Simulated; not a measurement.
Input:

```yaml
crystal:
  lattice:
    - [0.0, 3.924, 3.924]
    - [3.924, 0.0, 3.924]
    - [3.924, 3.924, 0.0]
  atoms:
    - { symbol: Mg, position: [0.0, 0.0, 0.0] }
    - { symbol: O, position: [0.25, 0.25, 0.25] }
    - { symbol: Mg, position: [0.0, 0.0, 0.5] }
    - { symbol: O, position: [0.25, 0.25, 0.75] }
    - { symbol: Mg, position: [0.0, 0.5, 0.0] }
    - { symbol: O, position: [0.25, 0.75, 0.25] }
    - { symbol: Mg, position: [0.0, 0.5, 0.5] }
    - { symbol: O, position: [0.25, 0.75, 0.75] }
    - { symbol: Mg, position: [0.5, 0.0, 0.0] }
    - { symbol: O, position: [0.75, 0.25, 0.25] }
    - { symbol: Mg, position: [0.5, 0.0, 0.5] }
    - { symbol: O, position: [0.75, 0.25, 0.75] }
    - { symbol: Mg, position: [0.5, 0.5, 0.0] }
    - { symbol: O, position: [0.75, 0.75, 0.25] }
    - { symbol: Mg, position: [0.5, 0.5, 0.5] }
    - { symbol: O, position: [0.75, 0.75, 0.75] }
    - { symbol: Au, position: [0.376267, 0.879531, 0.8815393], spin: 1.0 }
magnetization:
  spin_polarized: true
basis:
  ecutwfc: 420.0
kpoints:
  mp_grid: { grid: [2, 2, 2] }
hamiltonian:
  xc: pbesol
  pseudopotentials: { kind: paw, paw: { folder: soft_1 } }
scf:
  occupations: { method: gaussian, width: 0.02 }
  lower_state_search: "off"
relax:
  f_tol: 0.03
  max_steps: 60
  adjacent_minimum: "off"
output:
  write_density: true
  write_potential: true
  elf: true
  volumetric_format: npy
```

Launched with:

```bash
$ dft run input.yaml --threads 2 --pin off --max-ram 5120MiB --backend cpu --events-out ev --progress --plain --runs-dir out
```

Hardware: 2 threads of AMD EPYC 9R45 96-Core Processor (Zen 5), on a shared host.

Q: Roughly how long does this run take, and how much memory?

A: 61 s, with a peak of 0.59 GiB, for 35 ionic steps.
